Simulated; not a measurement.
**F2H4N2Ti: single points with varied inputs**

How do the results and run time of F2H4N2Ti respond when the settings are drawn wide?

Method: the settings change from run to run; program: unnamed code, Gaussian basis.

### Step 1. The relaxed structure

The geometry comes from an earlier relaxation with PBE0-D4 in a triple-zeta def2 set; it is a stationary point, not always the lowest conformer.

9 atoms, charge 0, spin multiplicity 1.

Atoms are counted from 1 here; the program's logs count them from 0.

Bond lengths: N1–Ti2 1.871 Å, N1–H6 1.008 Å, N1–H7 1.011 Å, Ti2–N3 1.864 Å, Ti2–F4 1.769 Å, Ti2–F5 1.769 Å, N3–H8 1.011 Å, N3–H9 1.011 Å. Angles: Ti2–N1–H6 126.1°, Ti2–N1–H7 123.1°, H6–N1–H7 110.8°, N1–Ti2–N3 106.2°, N1–Ti2–F4 109.2°, N1–Ti2–F5 109.2°, N3–Ti2–F4 110.5°, N3–Ti2–F5 110.5°, F4–Ti2–F5 111.1°, Ti2–N3–H8 124.4°, Ti2–N3–H9 124.3°, H8–N3–H9 110.5°.

Coordinates:

| atom | x (Å) | y (Å) | z (Å) |
| --- | --- | --- | --- |
| N1 | -1.24270 | 0.64885 | -0.68014 |
| Ti2 | 0.41857 | -0.18940 | -0.48623 |
| N3 | 0.68495 | -0.39847 | 1.34646 |
| F4 | 0.37244 | -1.76397 | -1.29036 |
| F5 | 1.67546 | 0.84266 | -1.18127 |
| H6 | -1.85829 | 0.92758 | 0.06834 |
| H7 | -1.64176 | 0.88362 | -1.57924 |
| H8 | 0.46757 | -1.24056 | 1.86231 |
| H9 | 1.21227 | 0.24338 | 1.92303 |

### Step 2. HF/x2c-TZVPPall

Set apart from the defaults: coordinates scaled by 1.12, relativity set to none.

in.yaml reads:

```yaml
crystal:
  periodic: [false, false, false]
  atoms:
    - {symbol: N, position_ang: [-1.391828, 0.726714, -0.761762]}
    - {symbol: Ti, position_ang: [0.468796, -0.212128, -0.544575]}
    - {symbol: N, position_ang: [0.767144, -0.446287, 1.508035]}
    - {symbol: F, position_ang: [0.417130, -1.975642, -1.445208]}
    - {symbol: F, position_ang: [1.876520, 0.943775, -1.323019]}
    - {symbol: H, position_ang: [-2.081285, 1.038895, 0.076540]}
    - {symbol: H, position_ang: [-1.838767, 0.989654, -1.768751]}
    - {symbol: H, position_ang: [0.523672, -1.389427, 2.085791]}
    - {symbol: H, position_ang: [1.357739, 0.272591, 2.153797]}
basis:
  gaussian: {orbitals: x2c-TZVPPall}
hamiltonian: {xc: {name: HF}, pseudopotentials: {relativity: none}}
output: {forces: true}
```

On the command line:

```sh
$ dft run in.yaml --threads 4 --pin off --events-out ev --progress --plain --max-ram 10444MiB
```

Standard output (excerpt; [...] marks lines left out):

```text
Functional definition: HF
  name "HF"
  cite "Fock, Z. Phys. 61, 126 (1930) doi:10.1007/BF01340294"
  parent pbe
[...]
1593 factors; their error is unknown
[...]
mean field -31498.52115295 eV, -1157.5493019064 hartree, gradient 1.7e-5 eV, S^2 0.000000; 0 other end points of the search recorded, 0 dependent functions left out
[...]
reference -31498.52115295 eV, -1157.5493019064 hartree; 29, 29 occupied and 215, 215 virtual orbitals, 1593 factors
WARN: the results are in doubt because the basis set is contracted for relativity, which is off
Total energy: -31498.52115295 eV, -1157.5493019064 hartree
Atom 0 at    -1.391828     0.726714    -0.761762 Å, force    -0.514038     0.267441    -0.254482 eV/Å
Atom 1 at     0.468796    -0.212128    -0.544575 Å, force    -0.452884     0.214949     0.305021 eV/Å
Atom 2 at     0.767144    -0.446287     1.508035 Å, force     0.671741    -0.353797     0.442151 eV/Å
Atom 3 at     0.417130    -1.975642    -1.445208 Å, force     0.160833     3.955740     2.015232 eV/Å
Atom 4 at     1.876520     0.943775    -1.323019 Å, force    -3.129976    -2.628579     1.739930 eV/Å
Atom 5 at    -2.081285     1.038895     0.076540 Å, force     2.802499    -1.269651    -3.388235 eV/Å
Atom 6 at    -1.838767     0.989654    -1.768751 Å, force     1.756934    -1.037115     4.052568 eV/Å
Atom 7 at     0.523672    -1.389427     2.085791 Å, force     1.032185     3.772931    -2.319264 eV/Å
Atom 8 at     1.357739     0.272591     2.153797 Å, force    -2.327294    -2.921919    -2.592921 eV/Å
Dipole moment:    -0.439093     0.192886     0.634408 e Å
In doubt: the basis set is contracted for relativity, which is off
```

Run time: 2.8 s. Hardware: 4 threads of AMD EPYC 7B13, shared host; peak memory 0.72 GiB.

Largest force 4.577 eV/Å, dipole 3.82 D. The log holds a warning on this run.

### Step 3. wB97X-V/pcseg-2

Options: a grid of angular degree 47, high accuracy.

in.yaml reads:

```yaml
crystal:
  periodic: [false, false, false]
  atoms:
    - {symbol: N, position_ang: [-1.242704, 0.648852, -0.680145]}
    - {symbol: Ti, position_ang: [0.418568, -0.189400, -0.486227]}
    - {symbol: N, position_ang: [0.684950, -0.398471, 1.346460]}
    - {symbol: F, position_ang: [0.372437, -1.763966, -1.290364]}
    - {symbol: F, position_ang: [1.675464, 0.842656, -1.181267]}
    - {symbol: H, position_ang: [-1.858291, 0.927585, 0.068339]}
    - {symbol: H, position_ang: [-1.641756, 0.883620, -1.579242]}
    - {symbol: H, position_ang: [0.467565, -1.240560, 1.862314]}
    - {symbol: H, position_ang: [1.212267, 0.243385, 1.923033]}
basis:
  gaussian: {orbitals: pcseg-2, final_grid: {core_spheres: 20, valence_spheres: 16, degree: 47}}
hamiltonian: {xc: {name: wB97X-V}}
accuracy: high
output: {forces: true}
```

Same command.

Standard output (excerpt; [...] marks lines left out):

```text
Functional definition: wB97X-V
  name "wB97X-V"
  cite "Mardirossian & Head-Gordon, Phys. Chem. Chem. Phys. 16, 9904 (2014) doi:10.1039/C3CP54374A"
  cite "Becke, J. Chem. Phys. 107, 8554 (1997) doi:10.1063/1.475007"
  cite "Vydrov & Van Voorhis, J. Chem. Phys. 133, 244103 (2010) doi:10.1063/1.3521275"
[...]
      + integral(e_c_pw_opposite_spin*poly(b97_u_opposite, cos0, cos1)) + vv10(b, c)
4291 factors; integrals over basis functions are off by at most 1.9e-8 eV
469 factors; integrals over basis functions are off by at most 1.9e-9 eV
[...]
mean field -31597.93487560 eV, -1161.2026888289 hartree, gradient 2.4e-8 eV, S^2 0.000000; 0 other end points of the search recorded, 0 dependent functions left out
[...]
reference -31597.93487539 eV, -1161.2026888210 hartree; 29, 29 occupied and 203, 203 virtual orbitals, 4291 factors
Total energy: -31597.93487539 eV, -1161.2026888210 hartree
Atom 0 at    -1.242704     0.648852    -0.680145 Å, force    -0.067764     0.035049    -0.033305 eV/Å
Atom 1 at     0.418568    -0.189400    -0.486227 Å, force    -0.039443     0.017554     0.044564 eV/Å
Atom 2 at     0.684950    -0.398471     1.346460 Å, force     0.051910    -0.027379     0.044921 eV/Å
Atom 3 at     0.372437    -1.763966    -1.290364 Å, force     0.007857    -0.100563    -0.048515 eV/Å
Atom 4 at     1.675464     0.842656    -1.181267 Å, force     0.087251     0.056923    -0.041834 eV/Å
Atom 5 at    -1.858291     0.927585     0.068339 Å, force    -0.011878     0.005240     0.010105 eV/Å
Atom 6 at    -1.641756     0.883620    -1.579242 Å, force    -0.015338     0.008143    -0.006987 eV/Å
Atom 7 at     0.467565    -1.240560     1.862314 Å, force    -0.009975    -0.004961     0.015076 eV/Å
Atom 8 at     1.212267     0.243385     1.923033 Å, force    -0.002619     0.009995     0.015975 eV/Å
Dipole moment:    -0.317420     0.137565     0.503284 e Å
```

Run time: 31 s. Hardware: 4 threads of AMD EPYC 7B13, shared host; peak memory 1.9 GiB.

Largest force 0.112 eV/Å, dipole 2.93 D.

### Step 4. PBE-QIDH/def2-mTZVPP

Changes to in.yaml since step 3:

```diff
@@ -13,5 +13,4 @@
 basis:
-  gaussian: {orbitals: pcseg-2, final_grid: {core_spheres: 20, valence_spheres: 16, degree: 47}}
-hamiltonian: {xc: {name: wB97X-V}}
-accuracy: high
+  gaussian: {orbitals: def2-mTZVPP}
+hamiltonian: {xc: {name: PBE-QIDH}}
 output: {forces: true}
```

Launched as before.

Standard output (excerpt; [...] marks lines left out):

```text
Functional definition: PBE-QIDH
  name "PBE-QIDH"
  cite "Brémond, Sancho-García, Pérez-Jiménez & Adamo, J. Chem. Phys. 141, 031101 (2014) doi:10.1063/1.4890314"
  cite "Perdew, Burke & Ernzerhof, Phys. Rev. Lett. 77, 3865 (1996) doi:10.1103/PhysRevLett.77.3865"
[...]
1381 factors; integrals over basis functions are off by at most 1.0e-3 eV
[...]
mean field -31570.85156319 eV, -1160.2073954553 hartree, gradient 4.3e-6 eV, S^2 0.000000; 0 other end points of the search recorded, 0 dependent functions left out
9 core orbitals not correlated: weight in the atoms' cores, before any rotation towards them, 1.000 or more for the frozen orbitals, at most 0.000 for the correlated occupied ones
reference -31570.85157081 eV, -1160.2073957354 hartree; 20, 20 occupied and 120, 120 virtual orbitals, 1381 factors
second order -36.45904333 eV of doubles, -0.00000000 eV of singles
[...]
Total energy: -31583.00458525 eV, -1160.6540107785 hartree
Atom 0 at    -1.242704     0.648852    -0.680145 Å, force    -0.275573     0.138370    -0.017428 eV/Å
Atom 1 at     0.418568    -0.189400    -0.486227 Å, force    -0.045222     0.019890     0.054003 eV/Å
Atom 2 at     0.684950    -0.398471     1.346460 Å, force     0.041888    -0.032442     0.290718 eV/Å
Atom 3 at     0.372437    -1.763966    -1.290364 Å, force    -0.005508    -0.245457    -0.112204 eV/Å
Atom 4 at     1.675464     0.842656    -1.181267 Å, force     0.197137     0.158467    -0.095167 eV/Å
Atom 5 at    -1.858291     0.927585     0.068339 Å, force     0.072649    -0.032483    -0.108909 eV/Å
Atom 6 at    -1.641756     0.883620    -1.579242 Å, force     0.043637    -0.026555     0.126606 eV/Å
Atom 7 at     0.467565    -1.240560     1.862314 Å, force     0.036175     0.110902    -0.064835 eV/Å
Atom 8 at     1.212267     0.243385     1.923033 Å, force    -0.065182    -0.090693    -0.072785 eV/Å
Dipole moment:    -0.332571     0.144284     0.523672 e Å
```

Run time: 7 s. Hardware: 4 threads of AMD EPYC 7B13, shared host; peak memory 0.55 GiB.

Largest force 0.309 eV/Å, dipole 3.06 D.

### Step 5. wB97M-V/6-31G

Set apart from the defaults: the search for lower states set to light.

Changes to in.yaml since step 4:

```diff
@@ -13,4 +13,5 @@
 basis:
-  gaussian: {orbitals: def2-mTZVPP}
-hamiltonian: {xc: {name: PBE-QIDH}}
+  gaussian: {orbitals: 6-31G}
+hamiltonian: {xc: {name: wB97M-V}}
+scf: {lower_state_search: light}
 output: {forces: true}
```

Same command.

Standard output (excerpt; [...] marks lines left out):

```text
Functional definition: wB97M-V
  name "wB97M-V"
  cite "Mardirossian & Head-Gordon, J. Chem. Phys. 144, 214110 (2016) doi:10.1063/1.4952647"
  cite "Becke, J. Chem. Phys. 107, 8554 (1997) doi:10.1063/1.475007"
  cite "Vydrov & Van Voorhis, J. Chem. Phys. 133, 244103 (2010) doi:10.1063/1.3521275"
  # Of w^i u^j: cxij and so on, Table III.
[...]
  gx(w, u) = 1 - cx + cx01*u + cx10*w
  gss(w, u) = css00 + css04*u^4 + css10*w + css20*w^2 + css43*w^4*u^3
  gos(w, u) = cos00 + cos10*w + (cos20 + cos21*u)*w^2 + (cos60 + cos61*u)*w^6
[...]
      + integral(e_c_pw_mod_opposite_spin*gos(b97_w_opposite, b97_u_opposite)) + vv10(b, c)
946 factors; integrals over basis functions are off by at most 3.1e-4 eV
266 factors; integrals over basis functions are off by at most 3.4e-5 eV
[...]
Total energy: -31592.42724846 eV, -1161.0002872644 hartree
Atom 0 at    -1.242704     0.648852    -0.680145 Å, force     0.254247    -0.125755    -0.028934 eV/Å
Atom 1 at     0.418568    -0.189400    -0.486227 Å, force    -0.588323     0.264045     0.709274 eV/Å
Atom 2 at     0.684950    -0.398471     1.346460 Å, force     0.114353    -0.042487    -0.347815 eV/Å
Atom 3 at     0.372437    -1.763966    -1.290364 Å, force     0.013539    -0.444782    -0.251556 eV/Å
Atom 4 at     1.675464     0.842656    -1.181267 Å, force     0.372389     0.271818    -0.221610 eV/Å
Atom 5 at    -1.858291     0.927585     0.068339 Å, force    -0.053636     0.015887     0.267728 eV/Å
Atom 6 at    -1.641756     0.883620    -1.579242 Å, force    -0.035714     0.028921    -0.278637 eV/Å
Atom 7 at     0.467565    -1.240560     1.862314 Å, force    -0.159475    -0.225190     0.065647 eV/Å
Atom 8 at     1.212267     0.243385     1.923033 Å, force     0.082621     0.257543     0.085903 eV/Å
Dipole moment:    -0.349254     0.151411     0.553031 e Å
```

Wall time 4.9 s (4 threads of AMD EPYC 7B13, shared host); peak memory 0.3 GiB.

Largest force 0.959 eV/Å, dipole 3.22 D.

(Part 1 of 2 ends here.)
